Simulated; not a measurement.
**Au hopping on C (001)**

This session takes C and sets out to prepare the clean (001) slab, then find where adsorbed Au comes to rest and the barriers for its hops.

Computed with an electronic-structure code (DFT PBE+D3(BJ), scalar-relativistic, plane waves, PAW, unless a step's input says otherwise).

2 further runs of the same task are left out: 2 set aside as unsound or not needed.

## Step 1: The structure to begin with

The structure is orthorhombic, space group Fmmm (No. 69). The conventional cell has a = 2.466 Å, b = 4.268 Å, c = 6.784 Å, α = 90.00°, β = 90.00°, γ = 90.00°. C (site symmetry m2m) is surrounded by 3 C at 1.42 Å.

Coordinates:

```cif
data_structure
_symmetry_space_group_name_H-M 'Fmmm'
_symmetry_Int_Tables_number 69
_cell_length_a 2.4656
_cell_length_b 4.2683
_cell_length_c 6.7843
_cell_angle_alpha 90.000
_cell_angle_beta 90.000
_cell_angle_gamma 90.000
_cell_volume 71.40
loop_
_atom_site_label
_atom_site_type_symbol
_atom_site_symmetry_multiplicity
_atom_site_Wyckoff_symbol
_atom_site_fract_x
_atom_site_fract_y
_atom_site_fract_z
_atom_site_occupancy
C1 C 8 h 0.50000 0.66670 0.00000 1
```

This cell was relaxed beforehand with the same method: volume 8.92 Å³/atom, gap on the mesh 0.07 eV.

## Step 2: Cutting the slab

Miller indices refer to the conventional cell of the relaxed bulk, Fmmm (No. 69): a = 2.466 Å, b = 4.268 Å, c = 6.784 Å, α = 90.00°, β = 90.00°, γ = 90.00°.

A (001) slab, 6.8 Å thick as cut, with 17 Å of vacuum, in a 2×2 surface cell; its outer planes are C (top) and C (bottom).

The slab as cut. Layers, bottom to top:

```tsv
plane	atoms per cell	height over the lowest (Å)
1	C8	0.00
2	C8	3.39
3	C8	6.78
```

## Step 3: The clean surface, relaxed

File input.yaml:

```yaml
crystal:
  lattice:
    - [4.9312517591, 0.0, 0.0]
    - [-2.4656258796, 4.2683435428, 0.0]
    - [0.0, 0.0, 23.7842703309]
  atoms:
    - { symbol: C, position: [0.3333498312, 0.1666996624, 0.3573790527] }
    - { symbol: C, position: [0.3333498312, 0.6666996624, 0.3573790527] }
    - { symbol: C, position: [0.8333498312, 0.1666996624, 0.3573790527] }
    - { symbol: C, position: [0.8333498312, 0.6666996624, 0.3573790527] }
    - { symbol: C, position: [0.6666501688, 0.3333003376, 0.3573790527] }
    - { symbol: C, position: [0.6666501688, 0.8333003376, 0.3573790527] }
    - { symbol: C, position: [0.1666501688, 0.3333003376, 0.3573790527] }
    - { symbol: C, position: [0.1666501688, 0.8333003376, 0.3573790527] }
    - { symbol: C, position: [0.5833498312, 0.1666996624, 0.5] }
    - { symbol: C, position: [0.5833498312, 0.6666996624, 0.5] }
    - { symbol: C, position: [0.0833498312, 0.1666996624, 0.5] }
    - { symbol: C, position: [0.0833498312, 0.6666996624, 0.5] }
    - { symbol: C, position: [0.9166501688, 0.3333003376, 0.5] }
    - { symbol: C, position: [0.9166501688, 0.8333003376, 0.5] }
    - { symbol: C, position: [0.4166501688, 0.3333003376, 0.5] }
    - { symbol: C, position: [0.4166501688, 0.8333003376, 0.5] }
    - { symbol: C, position: [0.8333498312, 0.1666996624, 0.6426209473] }
    - { symbol: C, position: [0.8333498312, 0.6666996624, 0.6426209473] }
    - { symbol: C, position: [0.3333498312, 0.1666996624, 0.6426209473] }
    - { symbol: C, position: [0.3333498312, 0.6666996624, 0.6426209473] }
    - { symbol: C, position: [0.1666501688, 0.3333003376, 0.6426209473] }
    - { symbol: C, position: [0.1666501688, 0.8333003376, 0.6426209473] }
    - { symbol: C, position: [0.6666501688, 0.3333003376, 0.6426209473] }
    - { symbol: C, position: [0.6666501688, 0.8333003376, 0.6426209473] }
basis:
  ecutwfc: 420
kpoints:
  mp_grid: { grid: [6, 6, 1] }
hamiltonian:
  xc: pbe
  dispersion: d3bj
scf:
  occupations: { method: gaussian, width: 0.05 }
output:
  forces: true
  eigenvalues: true
relax:
  adjacent_minimum: "off"
  f_tol: 0.03
  max_steps: 70
  constraints: [{ sites: [0, 1, 2, 3, 4, 5, 6, 7] }]
efield:
  axis: 3
  dipole_correction: true
  ramp_width: 0.04
```

Started as:

```bash
$ dft run input.yaml --threads 4 --pin off --max-ram 10240MiB --backend cpu --events-out ev --progress --plain --runs-dir out
```

Standard output:

```text
Warning: RAYON_NUM_THREADS=4 ignored (pool sized by the plan → 4); use --threads N
Engine: dft, x86_64-unknown-linux-gnu
Pseudopotentials: kind: paw
Pseudopotential: C, paw, valence charge 4, recommended cutoff 420 eV (normal), C.paw
Functional definition: PBE
  parameter kappa = 0.804
  parameter beta = 0.06672455060314922
  exchange = pbe_x(kappa = kappa, mu = beta*pi^2/3)
  correlation = pbe_c(beta = beta)
Crystal: 24 atoms, lattice volume = 500.618 Å³
Basis set: ecut = 420 eV, 9781 PW (Γ), exchange–correlation on 72×72×320 points (8 copies of the dense FFT grid, shifted against one another)
Bands: 72, of which v1, the nominal top of the filled ones, is band 48 counted from 1 (47 counted from 0)
Symmetry: 16 space group operations
k-points: 13 of 36
Non-local potential: C, projectors of the file, l = 0: 2, l = 1: 2, l = 2: 1
PAW form: soft (Blöchl's): semilocal exchange-correlation on the pseudo side does not see the compensation charge
PAW one-centre angular grid: C, 110 points (default); XC on 64 Gauss nodes
Initial density: superposition of atomic densities (neutral atoms: chi_scale 0, normalization atom), corrected by the library's trained network
Initial wavefunctions: pseudopotential atomic-orbital guess
Functional: x = pbe(κ = 0.804, μ = 0.2195149727645171), c = pbe(β = 0.06672455060314922)
SCF iter   1: F=—  HF=-6025.503343 eV  |F-HF|=—  |Δ(HF+E_count)|=         —  Δρ=2.17e-3  dr2=2.45e-2  ethr=1.77e-3  p=0.000 e·Å  D=1.39e-13 V/Å  ΔV_dip=-0.00 eV  dr2_dipole=1.00e-11  V_vac-E_F(+/−)=4.48/4.48 eV  ⟨swp⟩=14.7  Hψ=7007  notcnv=0  defer=97
efield: sawtooth ramp at fractional position 0.9800 (placed from the atoms, in the widest stretch of the axis that holds none; the zero of the levels goes with the place), width 0.0400; the density the first Hamiltonian is built on has a dipole p = 0.000 e·Å; the dipole correction subtracts the counter field D = 1.39e-13 V/Å, which shifts the + side's vacuum level by -0.00 eV against the − side's; the planar-averaged density in the ramp window peaks in size at 1.3e-5 e/Å³
preconditioner: auto → LDOS  [metal: Δε(μ)=0.001 eV  Ē_g=14.871 eV  σ=0.050 eV  W_gap=0.01  n_scr=80 (ndim 8)  ℏωp=16.3 eV  f_vac=0.563  D(μ)=2.51/eV (n_scr^D=6)  β→1.0]
SCF iter   2: F=—  HF=-6025.506204 eV  |F-HF|=—  |Δ(HF+E_count)|=   2.86e-3  Δρ=7.54e-4  dr2=7.75e-3  ethr=2.55e-5  p=-0.000 e·Å  D=-1.27e-6 V/Å  ΔV_dip=0.00 eV  dr2_dipole=1.62e-10  V_vac-E_F(+/−)=4.24/4.24 eV  ⟨swp⟩=2.7  Hψ=1810  notcnv=0  defer=217
SCF iter   3: F=—  HF=-6025.506349 eV  |F-HF|=—  |Δ(HF+E_count)|=   1.46e-4  Δρ=4.56e-4  dr2=6.98e-3  ethr=8.07e-6  p=0.000 e·Å  D=1.51e-6 V/Å  ΔV_dip=-0.00 eV  dr2_dipole=7.12e-11  V_vac-E_F(+/−)=4.29/4.29 eV  ⟨swp⟩=2.2  Hψ=1444  notcnv=0  defer=217
SCF iter   4: F=—  HF=-6025.505103 eV  |F-HF|=—  |Δ(HF+E_count)|=   1.25e-3  Δρ=1.55e-4  dr2=7.32e-4  ethr=7.27e-6  p=0.000 e·Å  D=1.22e-6 V/Å  ΔV_dip=-0.00 eV  dr2_dipole=8.04e-12  V_vac-E_F(+/−)=4.28/4.28 eV  ⟨swp⟩=2.1  Hψ=951  notcnv=0  defer=211
SCF iter   5: F=—  HF=-6025.504995 eV  |F-HF|=—  |Δ(HF+E_count)|=   1.08e-4  Δρ=3.16e-5  dr2=2.85e-5  ethr=7.63e-7  p=0.000 e·Å  D=4.72e-7 V/Å  ΔV_dip=-0.00 eV  dr2_dipole=9.67e-13  V_vac-E_F(+/−)=4.27/4.27 eV  ⟨swp⟩=2.0  Hψ=1033  notcnv=0  defer=211
SCF iter   6: F=-6025.504992 eV  HF=-6025.504992 eV  |F-HF|=3.21e-7  |Δ(HF+E_count)|=   3.84e-6  Δρ=4.33e-6  dr2=1.65e-7  ethr=2.34e-8  p=0.000 e·Å  D=3.08e-7 V/Å  ΔV_dip=-0.00 eV  dr2_dipole=1.56e-12  V_vac-E_F(+/−)=4.27/4.27 eV  ⟨swp⟩=42.8  Hψ=7689  notcnv=0
SCF 1 converged in 6 iterations: F = -6025.504992 eV  dr2 = 1.65e-7
relax step   1: F+E_penalty+E_count = -6025.50499192 eV  Δ(F+E_penalty+E_count) = +0.000e0 eV  max|allowed force component| = 5.780e-3 eV/Å  Δτ_max = 0.0000 Å  (6 SCF iters, dr2 threshold 2.25e-5 eV, accepted)
Initial density: handed on by an earlier stage of this run
Initial wavefunctions: those handed on with the density
iter 1 solved again at ethr=1.85e-10 eV; its pass at ethr=3.10e-3 eV (dr2=1.78e-7 eV) is discarded
SCF iter   1: F=—  HF=-6025.504707 eV  |F-HF|=—  |Δ(HF+E_count)|=         —  Δρ=4.31e-6  dr2=1.78e-7  ethr=1.85e-10  p=0.000 e·Å  D=3.08e-7 V/Å  ΔV_dip=-0.00 eV  dr2_dipole=4.58e-13  V_vac-E_F(+/−)=4.27/4.27 eV  ⟨swp⟩=1.0  Hψ=2262  notcnv=0
efield: sawtooth ramp at fractional position 0.9800 (handed on by an earlier solve), width 0.0400; the density the first Hamiltonian is built on has a dipole p = 0.000 e·Å; the dipole correction subtracts the counter field D = 3.08e-7 V/Å, which shifts the + side's vacuum level by -0.00 eV against the − side's; the planar-averaged density in the ramp window peaks in size at 6.9e-8 e/Å³
preconditioner: auto → LDOS  [metal: Δε(μ)=0.001 eV  Ē_g=14.785 eV  σ=0.050 eV  W_gap=0.01  n_scr=80 (ndim 8)  ℏωp=16.3 eV  f_vac=0.562  D(μ)=2.51/eV (n_scr^D=6)  β→1.0]
SCF iter   2: F=—  HF=-6025.504992 eV  |F-HF|=—  |Δ(HF+E_count)|=   2.85e-4  Δρ=4.44e-6  dr2=6.96e-7  ethr=1.85e-10  p=0.000 e·Å  D=1.12e-10 V/Å  ΔV_dip=-0.00 eV  dr2_dipole=5.56e-14  V_vac-E_F(+/−)=4.27/4.27 eV  ⟨swp⟩=2.3  Hψ=1368  notcnv=0
iter 3 did not close the SCF: its close was put off until two iterations running show no level that it waits for move by more than its bar (scf_convergence_deferred on its scf_iter line)
SCF iter   3: F=-6025.504992 eV  HF=-6025.504992 eV  |F-HF|=5.94e-9  |Δ(HF+E_count)|=   1.06e-8  Δρ=1.03e-6  dr2=1.27e-8  ethr=1.04e-10  p=0.000 e·Å  D=2.54e-8 V/Å  ΔV_dip=-0.00 eV  dr2_dipole=4.07e-13  V_vac-E_F(+/−)=4.27/4.27 eV  ⟨swp⟩=11.7  Hψ=4617  notcnv=0
iter 4 did not close the SCF: its close was put off until two iterations running show no level that it waits for move by more than its bar (scf_convergence_deferred on its scf_iter line)
SCF iter   4: F=-6025.504992 eV  HF=-6025.504992 eV  |F-HF|=9.82e-10  |Δ(HF+E_count)|=   1.34e-8  Δρ=1.85e-7  dr2=1.94e-10  ethr=1.32e-11  p=0.000 e·Å  D=2.92e-8 V/Å  ΔV_dip=-0.00 eV  dr2_dipole=6.63e-14  V_vac-E_F(+/−)=4.27/4.27 eV  ⟨swp⟩=4.7  Hψ=2911  notcnv=0
SCF iter   5: F=-6025.504992 eV  HF=-6025.504992 eV  |F-HF|=1.04e-10  |Δ(HF+E_count)|=   1.02e-9  Δρ=4.16e-8  dr2=1.12e-11  ethr=1.00e-12  p=0.000 e·Å  D=2.26e-9 V/Å  ΔV_dip=-0.00 eV  dr2_dipole=5.54e-14  V_vac-E_F(+/−)=4.27/4.27 eV  ⟨swp⟩=2.1  Hψ=2462  notcnv=0
SCF 2 converged in 5 iterations: F = -6025.504992 eV  dr2 = 1.12e-11
relax step   2: F+E_penalty+E_count = -6025.50499202 eV  Δ(F+E_penalty+E_count) = -9.303e-8 eV  max|allowed force component| = 5.776e-3 eV/Å  Δτ_max = 0.0000 Å  (5 SCF iters, accepted)
SCF converged after 5 iterations
Free energy (F): -6025.504992 eV
Harris-Foulkes:  -6025.504992 eV  (|F-HF|=1.04e-10)
Internal energy: -6025.501856 eV  (E = F + TS)
E sigma→0 (E₀):  -6025.503424 eV
Entropy (-TS):   -0.003136 eV (-0.131 meV/atom)
Fermi energy:    0.499043 eV
Dipole field:    D = -0.000000 V/Å  (p = -0.000001 e·Å, saw-weighted, corrected)
Work function:   Φ+ = 4.2720 eV   Φ− = 4.2719 eV
Levels:          The Fermi level and band energies are counted from a zero that moves with the ramp; work functions are not
--- Per-component energies (eV) ---
  E_band       = -829.696004
  E_kinetic    = 2181.936268
  E_local      = -58798.750490  (includes V_loc(G=0)·N_el)
  E_nonlocal   = 655.281994
  E_hartree    = 28360.743943
  E_xc         = -1152.037120
  E_vxc        = -1426.338168  (∫ρ·V_xc dr)
  E_paw        = -2384.280188  (= ΣΔE_a)
  E_vpaw       = -163.313882  (= ΣTr[D̂ρ^β])
  E_aug_tail   = 0.000179  (compensation charges beyond the density's cutoff)
  E_efield     = 0.000000  (sawtooth field / dipole correction)
  E_vefield    = 0.000000  (∫n·V_field dr)
  E_ewald      = 25114.731749
  E_disp       = -3.128191  (pairwise vdW)
  E_smearing   = -0.003136  (= −TS)
  E_closure    = -0.000000  (closes the sum)
  Σ components = -6025.504992   (vs F -6025.504992, Δ=0.00e0)
--- Forces (eV/Å), atoms counted from 1 ---
  atom   1  C      0.00000000    -0.00577544    -0.00138138
  atom   2  C      0.00000000    -0.00577544    -0.00138138
  atom   3  C      0.00000000    -0.00577544    -0.00138138
  atom   4  C      0.00000000    -0.00577544    -0.00138138
  atom   5  C     -0.00000000     0.00577544    -0.00138138
  atom   6  C     -0.00000000     0.00577544    -0.00138138
  atom   7  C     -0.00000000     0.00577544    -0.00138138
  atom   8  C     -0.00000000     0.00577544    -0.00138138
  atom   9  C      0.00000000    -0.00570865     0.00000038
  atom  10  C      0.00000000    -0.00570865     0.00000038
  atom  11  C      0.00000000    -0.00570865     0.00000038
  atom  12  C      0.00000000    -0.00570865     0.00000038
  atom  13  C     -0.00000000     0.00570865     0.00000038
  atom  14  C     -0.00000000     0.00570865     0.00000038
  atom  15  C     -0.00000000     0.00570865     0.00000038
  atom  16  C     -0.00000000     0.00570865     0.00000038
  atom  17  C      0.00000000    -0.00577554     0.00138119
  atom  18  C      0.00000000    -0.00577554     0.00138119
  atom  19  C      0.00000000    -0.00577554     0.00138119
  atom  20  C      0.00000000    -0.00577554     0.00138119
  atom  21  C     -0.00000000     0.00577554     0.00138119
  atom  22  C     -0.00000000     0.00577554     0.00138119
  atom  23  C     -0.00000000     0.00577554     0.00138119
  atom  24  C     -0.00000000     0.00577554     0.00138119
  max |Σ_I F_I| component: 1.59e-6 eV/Å
--- Band table (eV; the first three rows and the last of 13) ---
  k-point 0: bands = ["-19.1191", "-19.0232", "-18.9239", "-13.8427", "-13.7818", "-13.7818", "-13.7804", "-13.7804", "-13.7785", "-13.7785", "-13.7718", "-13.6971", "-12.7973", "-12.7441", "-12.7441", "-12.7424", "-12.7389", "-12.7389", "-12.7374", "-12.7374", "-12.6848", "-7.7488", "-7.1321", "-6.4436", "-5.9464", "-5.9313", "-5.9202", "-5.9202", "-5.9200", "-5.9200", "-5.9156", "-5.9156", "-5.9110", "-2.5473", "-2.5382", "-2.5304", "-2.5281", "-2.5238", "-2.5209", "-2.3245", "-1.9200", "-1.9200", "-1.9085", "-1.9085", "-1.8647", "-1.8647", "-1.8622", "-1.3688", "1.6793", "2.1662", "2.1662", "2.1741", "2.2463", "2.2463", "2.2730", "2.2730", "2.7086", "3.9813", "4.1743", "5.0047", "5.9949", "5.9973", "7.6823", "7.7501", "7.8786", "7.8957", "7.8957", "7.8970", "7.8970", "7.8988", "7.8988", "8.0092"]
  k-point 1: bands = ["-18.9540", "-18.8591", "-18.7608", "-15.1131", "-15.0390", "-14.9617", "-14.2359", "-14.2359", "-14.1762", "-14.1762", "-14.1142", "-14.1142", "-12.1276", "-12.1276", "-12.0779", "-12.0779", "-12.0235", "-12.0235", "-11.2827", "-11.2319", "-11.1779", "-7.5492", "-6.9359", "-6.4187", "-6.4187", "-6.4046", "-6.4046", "-6.3861", "-6.3861", "-6.2519", "-5.7831", "-5.7681", "-5.7481", "-3.2133", "-3.1869", "-3.1802", "-3.1689", "-2.8880", "-2.8779", "-2.8626", "-2.7080", "-2.2691", "-2.2691", "-2.1622", "-1.9721", "-1.9721", "-1.7279", "-1.7279", "2.2720", "2.2720", "2.4447", "2.4447", "2.7497", "2.7497", "2.8427", "3.2731", "3.7321", "4.2020", "4.3970", "5.2295", "6.2019", "6.2209", "7.8404", "7.8977", "7.9603", "8.0803", "8.3304", "8.6006", "8.6006", "8.6329", "8.6329", "8.6675"]
  k-point 2: bands = ["-18.4605", "-18.3685", "-18.2731", "-16.5181", "-16.4369", "-16.3525", "-14.6608", "-14.6608", "-14.5934", "-14.5934", "-14.5229", "-14.5229", "-10.9568", "-10.9568", "-10.9069", "-10.9069", "-10.8531", "-10.8531", "-9.1689", "-9.1285", "-9.0846", "-7.5777", "-7.5777", "-7.5506", "-7.5506", "-7.5196", "-7.5196", "-6.9548", "-6.3525", "-5.6825", "-5.3076", "-5.2931", "-5.2736", "-4.8372", "-4.8202", "-4.7992", "-4.6840", "-4.1318", "-3.6850", "-3.6733", "-3.6564", "-3.5267", "-2.5798", "-2.5798", "-2.1610", "-2.1610", "-1.7370", "-1.7370", "2.6798", "2.6798", "3.0150", "3.0150", "3.4037", "3.4037", "4.8637", "5.0642", "5.0924", "5.4101", "5.7427", "5.9036", "6.8212", "6.8907", "7.4796", "7.7141", "8.0966", "8.2273", "8.2864", "8.5245", "8.6379", "8.7300", "8.8091", "8.9149"]
  k-point 12: bands = ["-17.9710", "-17.8820", "-17.7898", "-16.9994", "-16.9161", "-16.8295", "-16.0451", "-15.9672", "-15.8862", "-13.3763", "-13.3129", "-13.2462", "-11.4883", "-11.4534", "-11.4165", "-9.1977", "-9.1725", "-9.1422", "-9.0260", "-8.9980", "-8.9669", "-8.0446", "-8.0120", "-7.9755", "-6.9883", "-6.9721", "-6.9512", "-6.3655", "-5.9618", "-5.9352", "-5.9040", "-5.7784", "-5.4477", "-5.4376", "-5.4224", "-5.2191", "-5.1286", "-4.6615", "-4.5592", "-4.5502", "-4.5368", "-4.1118", "-4.0506", "-3.5865", "-3.0180", "-1.2993", "-0.8561", "-0.3904", "1.6839", "1.7973", "1.8772", "4.7974", "4.9275", "5.0492", "5.5232", "5.7270", "6.2150", "6.4181", "6.5753", "6.6371", "6.8391", "7.0803", "7.4334", "7.5561", "7.9151", "8.1398", "8.3642", "8.3657", "8.5902", "8.6553", "8.8121", "8.8605"]
--- Relaxed structure (2 steps of the walk, 2 accepted, 0 SCFs on fresh bases) ---
  F+E_penalty+E_count = -6025.50499202 eV   max|allowed force component| = 5.776e-3 eV/Å
  atoms:
    - { symbol: C, position: [0.3333498312, 0.16669966240000003, 0.3573790527] }
    - { symbol: C, position: [0.33334983120000006, 0.6666996624000001, 0.3573790527] }
    - { symbol: C, position: [0.8333498312000001, 0.16669966240000003, 0.3573790527] }
    - { symbol: C, position: [0.8333498312, 0.6666996624000001, 0.3573790527] }
    - { symbol: C, position: [0.6666501688000002, 0.3333003376000001, 0.3573790527] }
    - { symbol: C, position: [0.6666501688, 0.8333003376000002, 0.3573790527] }
    - { symbol: C, position: [0.1666501688, 0.33330033760000005, 0.3573790527] }
    - { symbol: C, position: [0.16665016879999994, 0.8333003376000001, 0.3573790527] }
    - { symbol: C, position: [0.5833498312, 0.1666996624, 0.5] }
    - { symbol: C, position: [0.5833498311999998, 0.6666996624000001, 0.5] }
    - { symbol: C, position: [0.0833498312, 0.16669966240000003, 0.5] }
    - { symbol: C, position: [0.0833498312, 0.6666996624, 0.5] }
    - { symbol: C, position: [0.9166501688000002, 0.33330033760000005, 0.5] }
    - { symbol: C, position: [0.9166501688, 0.8333003376, 0.5] }
    - { symbol: C, position: [0.4166501688, 0.3333003376, 0.5] }
    - { symbol: C, position: [0.41665016879999994, 0.8333003376000001, 0.5] }
    - { symbol: C, position: [0.8333498312000001, 0.16669966240000003, 0.6426209473000001] }
    - { symbol: C, position: [0.8333498312, 0.6666996624000001, 0.6426209473000001] }
    - { symbol: C, position: [0.3333498312, 0.16669966240000003, 0.6426209473000001] }
    - { symbol: C, position: [0.33334983120000006, 0.6666996624000001, 0.6426209473000001] }
    - { symbol: C, position: [0.1666501688, 0.33330033760000005, 0.6426209473000001] }
    - { symbol: C, position: [0.16665016879999994, 0.8333003376000001, 0.6426209473000001] }
    - { symbol: C, position: [0.6666501688000002, 0.3333003376000001, 0.6426209473000001] }
    - { symbol: C, position: [0.6666501688, 0.8333003376000002, 0.6426209473000001] }
```

It took 50 s on 4 threads of Intel Xeon at 2.50GHz (Skylake/Cascade Lake), shared host; peak memory 1.2 GiB.

Relaxation path:

| step | energy from step 1 (eV/cell) | largest force component (eV/Å) |
| --- | --- | --- |
| 1 | 0.0000 | 0.0058 |
| 2 | 0.0000 | 0.0058 |

Step 1 is the start.

A dipole layer in the vacuum cancels the field that periodic copies would set up if the slab's two faces differ.

Atoms 1, 2, 3, 4, 5, 6, 7, 8, counted from 1, stay fixed.

From the log: work function 4.27 eV.

Plane-averaged electrostatic potential energy of an electron across the slab, counted from the Fermi level:

(z (Å), V (eV)): (2.68, 4.27), (2.97, 4.27), (3.57, 4.27), (3.86, 4.27), (4.16, 4.27), (4.46, 4.27), (5.05, 4.27), (5.35, 4.27), (5.65, 4.27), (5.95, 4.26), (6.54, 4.19), (6.84, 4.03), (7.14, 3.60), (7.43, 2.39), (8.03, -11.07), (8.32, -25.09), (8.62, -26.70), (9.22, -2.07), (9.51, 1.97), (9.81, 3.39), (10.11, 3.81), (10.70, 2.99), (11.00, 0.79), (11.30, -5.66), (11.59, -19.97), (12.19, -19.97), (12.49, -5.66), (12.78, 0.79), (13.08, 2.99), (13.68, 3.81), (13.97, 3.39), (14.27, 1.97), (14.57, -2.07), (15.16, -26.70), (15.46, -25.09), (15.76, -11.07), (16.35, 2.39), (16.65, 3.60), (16.95, 4.03), (17.24, 4.19), (17.84, 4.26), (18.14, 4.27), (18.43, 4.27), (18.73, 4.27), (19.32, 4.27), (19.62, 4.27), (19.92, 4.27), (20.22, 4.27), (20.81, 4.27), (21.11, 4.27)

(Part 1 of 4 ends here.)
